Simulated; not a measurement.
# Bi2Se3 (R-3m): from the listed cell to zero pressure, part 2 of 3

Where does the pressure of Bi2Se3 (R-3m) vanish?

DFT r²SCAN, scalar-relativistic, plane waves, PAW. The steps go on from the part before.

## 3. Another level, run 2

Input file input.yaml:

```yaml
crystal:
  lattice:
    - [2.0950351834, 1.2095691271, 10.3042557784]
    - [-2.0950351834, 1.2095691271, 10.3042557784]
    - [0.0, -2.4191382542, 10.3042557784]
  atoms:
    - { symbol: Bi, position: [0.3961986052, 0.3961986052, 0.3961986052] }
    - { symbol: Bi, position: [0.6038013948, 0.6038013948, 0.6038013948] }
    - { symbol: Se, position: [0.0, 0.0, 0.0] }
    - { symbol: Se, position: [0.2199224784, 0.2199224784, 0.2199224784] }
    - { symbol: Se, position: [0.7800775216, 0.7800775216, 0.7800775216] }
basis:
  ecutwfc: 500
  ecutrho_ratio: 4
kpoints:
  mp_grid: { grid: [8, 8, 8] }
hamiltonian:
  xc: r2scan
scf:
  occupations: { method: gaussian, width: 0.05 }
output:
  forces: true
  stress: true
  eigenvalues: true
relax:
  f_tol: 0.02
  max_steps: 40
  cell: { stress_tol: 0.2, fix: [volume] }
```

Run with:

```sh
$ dft run input.yaml --threads 2 --pin off --max-ram 5120MiB --backend cpu --events-out ev --progress --plain --runs-dir out
```

Standard output:

```text
Warning: RAYON_NUM_THREADS=2 ignored (pool sized by the plan → 2); use --threads N
basis.fft_grid_basis auto: the FFT boxes are laid along the combinations [[1, 0, -1], [0, 1, -1], [0, 0, 1]] of the cell's own vectors, 4.190, 4.190 and 10.584 Å long. The dense box has 32×32×80 points. Along the cell's own vectors, as sized, it would have 80×80×80, 6.25 times as many. Of the 12 symmetry operations that the crystal satisfies within crystal.symmetry.tolerance (time reversal apart; of a slab, those that keep its plane) the dense box along the cell's own vectors carries 12, and the one as laid loses 8 of those. basis.fft_grid_basis: typed keeps the cell's own vectors: state it where this run's energies or levels are differenced outside the engine with another run's, or held beside a run that keeps those vectors.
Engine: dft, x86_64-unknown-linux-gnu
Pseudopotentials: kind: paw
Pseudopotential: Bi, paw, valence charge 15, recommended cutoff 500 eV (meta_gga), Bi.paw
Pseudopotential: Se, paw, valence charge 16, recommended cutoff 500 eV (meta_gga), Se.paw
Functional definition: r2SCAN
  parameter k0 = 0.174
  parameter k1 = 0.065
  parameter a1 = 4.9479
  exchange = r2scan_x(k0 = k0, k1 = k1, a1 = a1)
  correlation = r2scan_c
Crystal: 5 atoms, lattice volume = 156.671 Å³
Basis set: ecut = 500 eV, 3997 PW (Γ), FFT grids on a1−a3, a2−a3, a3, exchange–correlation on 128×128×320 points (64 copies of the dense FFT grid, shifted against one another)
Bands: 47, of which v1, the nominal top of the filled ones, is band 39 counted from 1 (38 counted from 0)
Symmetry: 12 space group operations
Space group: R-3m (ITA 166), of the structure as read, at distance tolerance 5.4e-5 Å
k-points: 65 of 512
Non-local potential: Bi, projectors of the file, l = 0: 2, l = 1: 2, l = 2: 2, l = 3: 2
Non-local potential: Se, projectors of the file, l = 0: 2, l = 1: 2, l = 2: 3, l = 3: 1
PAW form: soft (Blöchl's): semilocal exchange-correlation on the pseudo side does not see the compensation charge
PAW frozen core: Bi, regenerated for the run's functional (the file was generated under x = pbe(κ = 0.804, μ = 0.2195149727645171), c = pbe(β = 0.06672455060314922))
PAW frozen core: Se, regenerated for the run's functional (the file was generated under x = pbe(κ = 0.804, μ = 0.2195149727645171), c = pbe(β = 0.06672455060314922))
PAW one-centre angular grid: Bi, 590 points (default); XC on 160 Gauss nodes
PAW one-centre angular grid: Se, 590 points (default); XC on 160 Gauss nodes
Initial density: superposition of atomic densities (neutral atoms: chi_scale 0, normalization atom), corrected by the library's trained network
Initial wavefunctions: pseudopotential atomic-orbital guess
Functional: x = r2scan, c = r2scan; τ floored in thin density (d = 2e-4 eV/Å³)
SCF iter   1: F=—  HF=-41258.630865 eV  |F-HF|=—  |Δ(HF+E_count)|=         —  Δρ=4.63e-3  dr2=9.15e-2  dr2_τ=1.23e-2  ethr=1.77e-3  ⟨swp⟩=8.2  Hψ=12899  notcnv=0  defer=8
preconditioner: auto → Resta (q_TF=auto, 2.429 Å⁻¹)  ε∞=3.6  [insulator: Δε(μ)=0.988 eV  Ē_g=9.728 eV  σ=0.050 eV  W_gap=1.00  n_scr=42 (ndim 8)  ℏωp=15.7 eV  f_vac=0.103  D(μ)=0.00/eV (n_scr^D=0)  ε∞_Penn≈3.6]
SCF iter   2: F=—  HF=-41258.631023 eV  |F-HF|=—  |Δ(HF+E_count)|=   1.58e-4  Δρ=2.25e-3  dr2=1.31e-2  dr2_τ=8.61e-4  ethr=1.17e-4  ⟨swp⟩=2.9  Hψ=6119  notcnv=0  defer=93
SCF iter   3: F=—  HF=-41258.631006 eV  |F-HF|=—  |Δ(HF+E_count)|=   1.74e-5  Δρ=1.19e-3  dr2=3.97e-3  dr2_τ=9.64e-5  ethr=1.68e-5  ⟨swp⟩=2.6  Hψ=4386  notcnv=0  defer=93
SCF iter   4: F=—  HF=-41258.631063 eV  |F-HF|=—  |Δ(HF+E_count)|=   5.70e-5  Δρ=3.88e-4  dr2=2.30e-4  dr2_τ=7.60e-6  ethr=5.09e-6  ⟨swp⟩=2.0  Hψ=3332  notcnv=0  defer=93
SCF iter   5: F=—  HF=-41258.631147 eV  |F-HF|=—  |Δ(HF+E_count)|=   8.37e-5  Δρ=1.42e-4  dr2=2.54e-5  dr2_τ=7.11e-7  ethr=2.94e-7  ⟨swp⟩=2.0  Hψ=4847  notcnv=0  defer=93
SCF iter   6: F=—  HF=-41258.631237 eV  |F-HF|=—  |Δ(HF+E_count)|=   9.00e-5  Δρ=2.49e-5  dr2=1.26e-6  dr2_τ=3.24e-8  ethr=3.25e-8  ⟨swp⟩=2.0  Hψ=4841  notcnv=0  defer=93
SCF iter   7: F=—  HF=-41258.631238 eV  |F-HF|=—  |Δ(HF+E_count)|=   8.18e-7  Δρ=8.46e-6  dr2=1.23e-7  dr2_τ=6.71e-9  ethr=1.62e-9  ⟨swp⟩=2.0  Hψ=4847  notcnv=0  defer=93
SCF iter   8: F=-41258.631238 eV  HF=-41258.631238 eV  |F-HF|=6.37e-9  |Δ(HF+E_count)|=   1.64e-8  Δρ=2.77e-6  dr2=1.30e-8  dr2_τ=2.59e-10  ethr=1.28e-10  ⟨swp⟩=11.2  Hψ=13129  notcnv=0
SCF 1 converged in 8 iterations: F = -41258.631238 eV  dr2 = 1.30e-8
relax step   1: F+E_penalty+E_count = -41258.63123752 eV  Δ(F+E_penalty+E_count) = +0.000e0 eV  max|allowed force component| = 1.697e-1 eV/Å  Δτ_max = 0.0000 Å  P = -1.085 GPa  Ω = 156.671 Å³  fix = [volume]  reactions: volume -1.085 GPa  (8 SCF iters, dr2 threshold 1.00e-7 eV, accepted)
Basis set: ecut = 500 eV, 3985 PW (Γ), FFT grids on a1−a3, a2−a3, a3, exchange–correlation on 128×128×320 points (64 copies of the dense FFT grid, shifted against one another)
Initial density: handed on by an earlier stage of this run
Initial wavefunctions: those handed on with the density
iter 1 solved again at ethr=1.66e-5 eV; its pass at ethr=3.10e-3 eV (dr2=1.30e-2 eV) is discarded
SCF iter   1: F=—  HF=-41258.589055 eV  |F-HF|=—  |Δ(HF+E_count)|=         —  Δρ=3.08e-3  dr2=1.23e-2  dr2_τ=3.29e-2  ethr=1.66e-5  ⟨swp⟩=2.4  Hψ=13813  notcnv=0
preconditioner: auto → Resta (q_TF=auto, 2.429 Å⁻¹)  ε∞=3.6  [insulator: Δε(μ)=0.993 eV  Ē_g=9.792 eV  σ=0.050 eV  W_gap=1.00  n_scr=42 (ndim 8)  ℏωp=15.7 eV  f_vac=0.124  D(μ)=0.00/eV (n_scr^D=0)  ε∞_Penn≈3.6]
SCF iter   2: F=—  HF=-41258.627862 eV  |F-HF|=—  |Δ(HF+E_count)|=   3.88e-2  Δρ=1.43e-3  dr2=2.37e-3  dr2_τ=3.42e-5  ethr=1.58e-5  ⟨swp⟩=2.2  Hψ=4495  notcnv=0
SCF iter   3: F=—  HF=-41258.628065 eV  |F-HF|=—  |Δ(HF+E_count)|=   2.03e-4  Δρ=4.49e-4  dr2=1.00e-3  dr2_τ=1.21e-5  ethr=3.03e-6  ⟨swp⟩=2.0  Hψ=5801  notcnv=0
SCF iter   4: F=—  HF=-41258.628062 eV  |F-HF|=—  |Δ(HF+E_count)|=   2.36e-6  Δρ=1.89e-4  dr2=7.78e-5  dr2_τ=2.71e-6  ethr=1.28e-6  ⟨swp⟩=1.5  Hψ=3143  notcnv=0
SCF iter   5: F=—  HF=-41258.628183 eV  |F-HF|=—  |Δ(HF+E_count)|=   1.21e-4  Δρ=7.28e-5  dr2=1.00e-5  dr2_τ=3.71e-7  ethr=9.98e-8  ⟨swp⟩=2.0  Hψ=5590  notcnv=0
SCF iter   6: F=—  HF=-41258.628187 eV  |F-HF|=—  |Δ(HF+E_count)|=   3.66e-6  Δρ=2.35e-5  dr2=1.71e-6  dr2_τ=2.76e-8  ethr=1.29e-8  ⟨swp⟩=2.0  Hψ=5590  notcnv=0
SCF iter   7: F=-41258.628187 eV  HF=-41258.628187 eV  |F-HF|=9.69e-8  |Δ(HF+E_count)|=   7.20e-7  Δρ=7.83e-6  dr2=1.42e-7  dr2_τ=2.39e-9  ethr=6.41e-10  ⟨swp⟩=6.6  Hψ=13272  notcnv=0
SCF 2 converged in 7 iterations: F = -41258.628187 eV  dr2 = 1.42e-7
relax step   2: F+E_penalty+E_count = -41258.62818745 eV  Δ(F+E_penalty+E_count) = +3.050e-3 eV  max|allowed force component| = 2.341e-1 eV/Å  Δτ_max = 0.0743 Å  P = +0.152 GPa  Ω = 156.671 Å³  energy of the carried Pulay correction = -2.314e-18 eV  fix = [volume]  (7 SCF iters, dr2 threshold 5.00e-7 eV, rejected (line search))
Basis set: ecut = 500 eV, 3979 PW (Γ), FFT grids on a1−a3, a2−a3, a3, exchange–correlation on 128×128×320 points (64 copies of the dense FFT grid, shifted against one another)
iter 1 solved again at ethr=5.84e-6 eV; its pass at ethr=3.10e-3 eV (dr2=4.55e-3 eV) is discarded
SCF iter   1: F=—  HF=-41258.637080 eV  |F-HF|=—  |Δ(HF+E_count)|=         —  Δρ=1.61e-3  dr2=4.28e-3  dr2_τ=8.40e-3  ethr=5.84e-6  ⟨swp⟩=2.0  Hψ=12946  notcnv=0
preconditioner: auto → Resta (q_TF=auto, 2.429 Å⁻¹)  ε∞=3.6  [insulator: Δε(μ)=0.967 eV  Ē_g=9.739 eV  σ=0.050 eV  W_gap=1.00  n_scr=44 (ndim 8)  ℏωp=15.7 eV  f_vac=0.117  D(μ)=0.00/eV (n_scr^D=0)  ε∞_Penn≈3.6]
SCF iter   2: F=—  HF=-41258.636693 eV  |F-HF|=—  |Δ(HF+E_count)|=   3.88e-4  Δρ=7.81e-4  dr2=7.45e-4  dr2_τ=8.83e-6  ethr=5.48e-6  ⟨swp⟩=2.0  Hψ=4486  notcnv=0
SCF iter   3: F=—  HF=-41258.636741 eV  |F-HF|=—  |Δ(HF+E_count)|=   4.85e-5  Δρ=2.40e-4  dr2=1.83e-4  dr2_τ=5.02e-6  ethr=9.55e-7  ⟨swp⟩=2.0  Hψ=5330  notcnv=0
SCF iter   4: F=—  HF=-41258.636765 eV  |F-HF|=—  |Δ(HF+E_count)|=   2.36e-5  Δρ=1.09e-4  dr2=5.51e-5  dr2_τ=9.43e-7  ethr=2.35e-7  ⟨swp⟩=3.0  Hψ=5500  notcnv=0
SCF iter   5: F=—  HF=-41258.636784 eV  |F-HF|=—  |Δ(HF+E_count)|=   1.90e-5  Δρ=4.11e-5  dr2=3.27e-6  dr2_τ=5.42e-8  ethr=7.06e-8  ⟨swp⟩=2.2  Hψ=3999  notcnv=0
SCF iter   6: F=—  HF=-41258.636846 eV  |F-HF|=—  |Δ(HF+E_count)|=   6.22e-5  Δρ=1.19e-5  dr2=3.41e-7  dr2_τ=9.13e-9  ethr=4.20e-9  ⟨swp⟩=2.0  Hψ=4940  notcnv=0
SCF iter   7: F=—  HF=-41258.636846 eV  |F-HF|=—  |Δ(HF+E_count)|=   2.22e-7  Δρ=4.64e-6  dr2=4.35e-8  dr2_τ=1.87e-9  ethr=4.38e-10  ⟨swp⟩=2.0  Hψ=5590  notcnv=0
SCF iter   8: F=—  HF=-41258.636846 eV  |F-HF|=—  |Δ(HF+E_count)|=   2.37e-8  Δρ=1.39e-6  dr2=3.55e-9  dr2_τ=9.56e-11  ethr=5.57e-11  ⟨swp⟩=2.0  Hψ=5590  notcnv=0
SCF iter   9: F=-41258.636846 eV  HF=-41258.636846 eV  |F-HF|=1.09e-10  |Δ(HF+E_count)|=   2.76e-9  Δρ=3.13e-7  dr2=2.34e-10  dr2_τ=2.12e-12  ethr=1.03e-12  ⟨swp⟩=5.0  Hψ=9879  notcnv=0
SCF 3 converged in 9 iterations: F = -41258.636846 eV  dr2 = 2.34e-10
relax step   3: F+E_penalty+E_count = -41258.63684624 eV  Δ(F+E_penalty+E_count) = -5.609e-3 eV  max|allowed force component| = 7.021e-3 eV/Å  Δτ_max = 0.0353 Å  P = -0.500 GPa  Ω = 156.671 Å³  energy of the carried Pulay correction = -6.942e-18 eV  fix = [volume]  reactions: volume -0.500 GPa  (9 SCF iters, accepted)
Initial wavefunctions: pseudopotential atomic-orbital guess (no wavefunctions were taken with the density)
iter 1 solved again at ethr=1.80e-8 eV; its pass at ethr=3.10e-3 eV (dr2=1.40e-5 eV) is discarded
SCF iter   1: F=—  HF=-41258.636702 eV  |F-HF|=—  |Δ(HF+E_count)|=         —  Δρ=6.76e-5  dr2=1.29e-7  dr2_τ=3.20e-8  ethr=1.80e-8  ⟨swp⟩=4.0  Hψ=21598  notcnv=0
preconditioner: auto → Resta (q_TF=auto, 2.429 Å⁻¹)  ε∞=3.6  [insulator: Δε(μ)=0.987 eV  Ē_g=9.741 eV  σ=0.050 eV  W_gap=1.00  n_scr=44 (ndim 8)  ℏωp=15.7 eV  f_vac=0.117  D(μ)=0.00/eV (n_scr^D=0)  ε∞_Penn≈3.6]
SCF iter   2: F=—  HF=-41258.636844 eV  |F-HF|=—  |Δ(HF+E_count)|=   1.42e-4  Δρ=3.41e-5  dr2=3.25e-8  dr2_τ=5.54e-7  ethr=1.65e-10  ⟨swp⟩=2.1  Hψ=4973  notcnv=0
SCF iter   3: F=—  HF=-41258.636850 eV  |F-HF|=—  |Δ(HF+E_count)|=   5.14e-6  Δρ=4.69e-7  dr2=1.51e-9  dr2_τ=5.66e-11  ethr=4.17e-11  ⟨swp⟩=2.0  Hψ=3965  notcnv=0
SCF iter   4: F=-41258.636850 eV  HF=-41258.636850 eV  |F-HF|=2.76e-10  |Δ(HF+E_count)|=  9.90e-10  Δρ=2.70e-7  dr2=7.77e-11  dr2_τ=1.71e-11  ethr=1.03e-12  ⟨swp⟩=6.4  Hψ=13049  notcnv=0
SCF 4 converged in 4 iterations: F = -41258.636850 eV  dr2 = 7.77e-11
relax step   4: F+E_penalty+E_count = -41258.63684957 eV  Δ(F+E_penalty+E_count) = -3.333e-6 eV  max|allowed force component| = 7.018e-3 eV/Å  Δτ_max = 0.0000 Å  P = -0.500 GPa  Ω = 156.671 Å³  fix = [volume]  reactions: volume -0.500 GPa  stress off target by 6.11e-2 GPa on what of the cell is left free  SCF on the basis re-selected at this cell (its energy is not comparable with the rows above)  (4 SCF iters)
basis re-selected at this cell: Δ(F+E_penalty+E_count) = -3.333e-6 eV, ΔP = +0.000 GPa vs the last step (what re-selecting the basis moved, of the pressure what is left beyond the Pulay correction that the steps carried, after the strain that the cell walked since its last selection, with what the two solves' SCF thresholds leave and, on support functions, any second-order correction that the steps lacked; it is no measure of the basis error at this ecutwfc). This SCF's stress stands 6.11e-2 GPa from its target on what of the cell is left free (relax.cell.stress_tol is 2.00e-1 GPa) and its largest allowed force component is 7.02e-3 eV/Å (relax.f_tol is 2.00e-2 eV/Å): within both
SCF converged after 4 iterations
Free energy (F): -41258.636850 eV
Harris-Foulkes:  -41258.636850 eV  (|F-HF|=2.76e-10)
Internal energy: -41258.636850 eV  (E = F + TS)
E sigma→0 (E₀):  -41258.636850 eV
Fermi energy:    7.501044 eV
--- Per-component energies (eV) ---
  E_band       = -1505.085714
  E_kinetic    = 953.773139
  E_local      = -11460.057093  (includes V_loc(G=0)·N_el)
  E_nonlocal   = -659.177571
  E_hartree    = 5111.925094
  E_xc         = -577.037387
  E_vxc        = -630.423330  (∫ρ·V_xc dr)
  E_paw        = -27151.355701  (= ΣΔE_a)
  E_vpaw       = 29.740715  (= ΣTr[D̂ρ^β])
  E_aug_tail   = -0.001160  (compensation charges beyond the density's cutoff)
  E_vtau       = 37.209589  (kinetic-family band-sum trace: ∫τ·v_τ [+ j·A + Jᵃ·Aᵃ] dr)
  E_ewald      = -7473.162955
  E_core_change = -3.543216  (= ΣΔE_core)
  E_smearing   = -0.000000  (= −TS)
  E_closure    = 0.000000  (closes the sum)
  Σ components = -41258.636850   (vs F -41258.636850, Δ=0.00e0)
--- Forces (eV/Å), atoms counted from 1 ---
  atom   1  Bi     0.00000000     0.00000000    -0.00701849
  atom   2  Bi    -0.00000000    -0.00000000     0.00701849
  atom   3  Se     0.00000000     0.00000000    -0.00000000
  atom   4  Se     0.00000000     0.00000000    -0.00044597
  atom   5  Se    -0.00000000    -0.00000000     0.00044597
  max |Σ_I F_I| component: 4.63e-18 eV/Å
--- Stress (GPa, compression-positive) ---
       -0.530448       0.000000       0.000000
        0.000000      -0.530448       0.000000
        0.000000       0.000000      -0.438763
  P = ⅓ Tr σ = -0.4999 GPa (-4.999 kbar)
--- Band table (eV; the first three rows and the last of 65) ---
  k-point 0: bands = ["-40.6297", "-40.6297", "-40.6297", "-40.6297", "-40.6128", "-40.6128", "-40.6128", "-40.6128", "-40.6052", "-40.6052", "-40.5012", "-40.4939", "-40.4939", "-40.4633", "-40.4633", "-16.4954", "-16.4954", "-16.4936", "-16.4936", "-16.4864", "-16.4842", "-16.4754", "-16.4754", "-16.4730", "-16.4730", "-7.2763", "-6.7268", "-5.6083", "-2.3585", "-1.3124", "5.3179", "5.5042", "5.5042", "5.6532", "5.6639", "5.6639", "6.1590", "6.1590", "7.0075", "7.9946", "9.1682", "9.1682", "9.7751", "10.2638", "10.2638", "13.8739", "14.4139"]
  k-point 1: bands = ["-40.6297", "-40.6297", "-40.6296", "-40.6296", "-40.6128", "-40.6128", "-40.6128", "-40.6128", "-40.6052", "-40.6052", "-40.5012", "-40.4939", "-40.4939", "-40.4633", "-40.4633", "-16.4976", "-16.4955", "-16.4920", "-16.4902", "-16.4843", "-16.4821", "-16.4775", "-16.4759", "-16.4748", "-16.4730", "-7.1339", "-6.5973", "-5.5363", "-2.4269", "-1.5266", "4.4377", "4.7617", "5.1167", "5.2055", "5.5463", "5.9460", "6.1722", "6.4497", "6.8035", "8.6830", "9.3363", "9.4733", "9.7904", "10.4250", "10.6974", "13.6138", "14.1791"]
  k-point 2: bands = ["-40.6297", "-40.6296", "-40.6296", "-40.6296", "-40.6129", "-40.6128", "-40.6128", "-40.6128", "-40.6052", "-40.6052", "-40.5012", "-40.4939", "-40.4939", "-40.4633", "-40.4633", "-16.5043", "-16.5011", "-16.4850", "-16.4839", "-16.4831", "-16.4800", "-16.4773", "-16.4754", "-16.4744", "-16.4723", "-6.7224", "-6.2364", "-5.3642", "-2.6994", "-2.0999", "3.3087", "4.0467", "4.4428", "4.5787", "5.0957", "5.8591", "6.0123", "6.1659", "6.8404", "8.8339", "9.7478", "9.8306", "10.4617", "10.9290", "11.6269", "12.6746", "14.2349"]
  k-point 64: bands = ["-40.6297", "-40.6297", "-40.6297", "-40.6297", "-40.6128", "-40.6128", "-40.6128", "-40.6128", "-40.6052", "-40.6052", "-40.5012", "-40.4939", "-40.4939", "-40.4633", "-40.4633", "-16.4954", "-16.4954", "-16.4936", "-16.4936", "-16.4864", "-16.4842", "-16.4754", "-16.4754", "-16.4730", "-16.4730", "-7.2392", "-6.8066", "-5.5352", "-2.4974", "-1.1808", "4.9924", "5.4791", "5.4791", "5.7188", "5.7188", "6.1192", "6.1192", "6.1319", "6.7618", "8.0951", "9.2503", "9.2503", "9.7461", "10.1677", "10.1677", "13.9184", "14.6195"]
--- Relaxed structure (3 steps of the walk, 2 accepted, 1 SCFs on fresh bases) ---
  F+E_penalty+E_count = -41258.63684957 eV   max|allowed force component| = 7.018e-3 eV/Å   (the final SCF, on the basis selected at the relaxed cell)
  cell:  # Å, volume = 156.6715 Å³
    - [2.089351364845326, 1.2062875729251608, 10.360394907502023]
    - [-2.089351364845326, 1.2062875729251608, 10.360394907502023]
    - [1.5338488887861922e-35, -2.4125751458503215, 10.360394907502023]
  atoms:
    - { symbol: Bi, position: [0.39598156399639667, 0.39598156399639667, 0.39598156399639667] }
    - { symbol: Bi, position: [0.6040184360036029, 0.6040184360036029, 0.6040184360036029] }
    - { symbol: Se, position: [8.978677099550373e-20, 8.978677099550374e-20, 8.978677099550377e-20] }
    - { symbol: Se, position: [0.22106323133557515, 0.22106323133557515, 0.22106323133557515] }
    - { symbol: Se, position: [0.7789367686644245, 0.7789367686644245, 0.7789367686644245] }
```

Wall time 3.5 min (2 threads of Intel Xeon at 2.50GHz (Skylake/Cascade Lake), shared host); peak memory 1.1 GiB.

How the relaxation went:

```
step  energy from step 1 (meV/atom)  largest force component (eV/Å)  pressure (GPa)  volume (Å³/atom)
   1                            0.0                           0.170           -1.09            31.334
   2                            0.6                           0.234            0.15            31.334
   3                           -1.1                           0.007           -0.50            31.334
   4                           -1.1                           0.007           -0.50            31.334
```

Step 1 is the start. Step 2 was tried and not accepted. Step 4 repeats the geometry before it on a plane-wave basis chosen anew for the final cell, which leaves the energy as it was.

This gives: volume 31.334 Å³/atom, pressure -0.50 GPa, gap on the mesh 0.99 eV.

## 4. Next volume, run 3

Input file input.yaml:

```yaml
crystal:
  lattice:
    - [2.0865618403, 1.2046770402, 10.3465625881]
    - [-2.0865618403, 1.2046770402, 10.3465625881]
    - [0.0, -2.4093540804, 10.3465625881]
  atoms:
    - { symbol: Bi, position: [0.395981564, 0.395981564, 0.395981564] }
    - { symbol: Bi, position: [0.604018436, 0.604018436, 0.604018436] }
    - { symbol: Se, position: [0.0, 0.0, 0.0] }
    - { symbol: Se, position: [0.2210632313, 0.2210632313, 0.2210632313] }
    - { symbol: Se, position: [0.7789367687, 0.7789367687, 0.7789367687] }
basis:
  ecutwfc: 500
  ecutrho_ratio: 4
kpoints:
  mp_grid: { grid: [8, 8, 8] }
hamiltonian:
  xc: r2scan
scf:
  occupations: { method: gaussian, width: 0.05 }
output:
  forces: true
  stress: true
  eigenvalues: true
relax:
  f_tol: 0.01
  max_steps: 40
  cell: { stress_tol: 0.1, fix: [volume] }
```

Run with:

```sh
$ dft run input.yaml --threads 2 --pin off --max-ram 5120MiB --backend cpu --events-out ev --progress --plain --runs-dir out
```

Standard output, shortened:

```text
Warning: RAYON_NUM_THREADS=2 ignored (pool sized by the plan → 2); use --threads N
[...]
[... 4 set-up lines as earlier in the session ...]
[...]
Crystal: 5 atoms, lattice volume = 156.045 Å³
[...]
    - [-3.0286837027659414e-33, -2.4091779199774073, 10.348075735993282]
  atoms:
    - { symbol: Bi, position: [0.39607007807188993, 0.39607007807188993, 0.39607007807188993] }
    - { symbol: Bi, position: [0.6039299219281099, 0.6039299219281099, 0.6039299219281099] }
    - { symbol: Se, position: [-5.588727209981717e-21, -5.5887272099817476e-21, -5.588727209981756e-21] }
    - { symbol: Se, position: [0.2208189424844889, 0.2208189424844889, 0.2208189424844889] }
    - { symbol: Se, position: [0.779181057515511, 0.779181057515511, 0.779181057515511] }
```

Run time: 3.7 min. Hardware: 2 threads of Intel Xeon at 2.50GHz (Skylake/Cascade Lake), shared host; peak memory 1.1 GiB.

The steps of the relaxation:

```
step  energy from step 1 (meV/atom)  largest force component (eV/Å)  pressure (GPa)  volume (Å³/atom)
   1                            0.0                           0.035           -0.28            31.209
   2                            0.1                           0.055           -0.58            31.209
   3                            0.0                           0.000           -0.39            31.209
   4                            0.0                           0.000           -0.39            31.209
```

Step 1 is the start. Step 2 was tried and not accepted. Step 4 repeats the geometry before it on a plane-wave basis chosen anew for the final cell, which leaves the energy as it was.

Read off: volume 31.209 Å³/atom, pressure -0.39 GPa, mesh gap 0.98 eV.

(Part 2 of 3 ends here.)
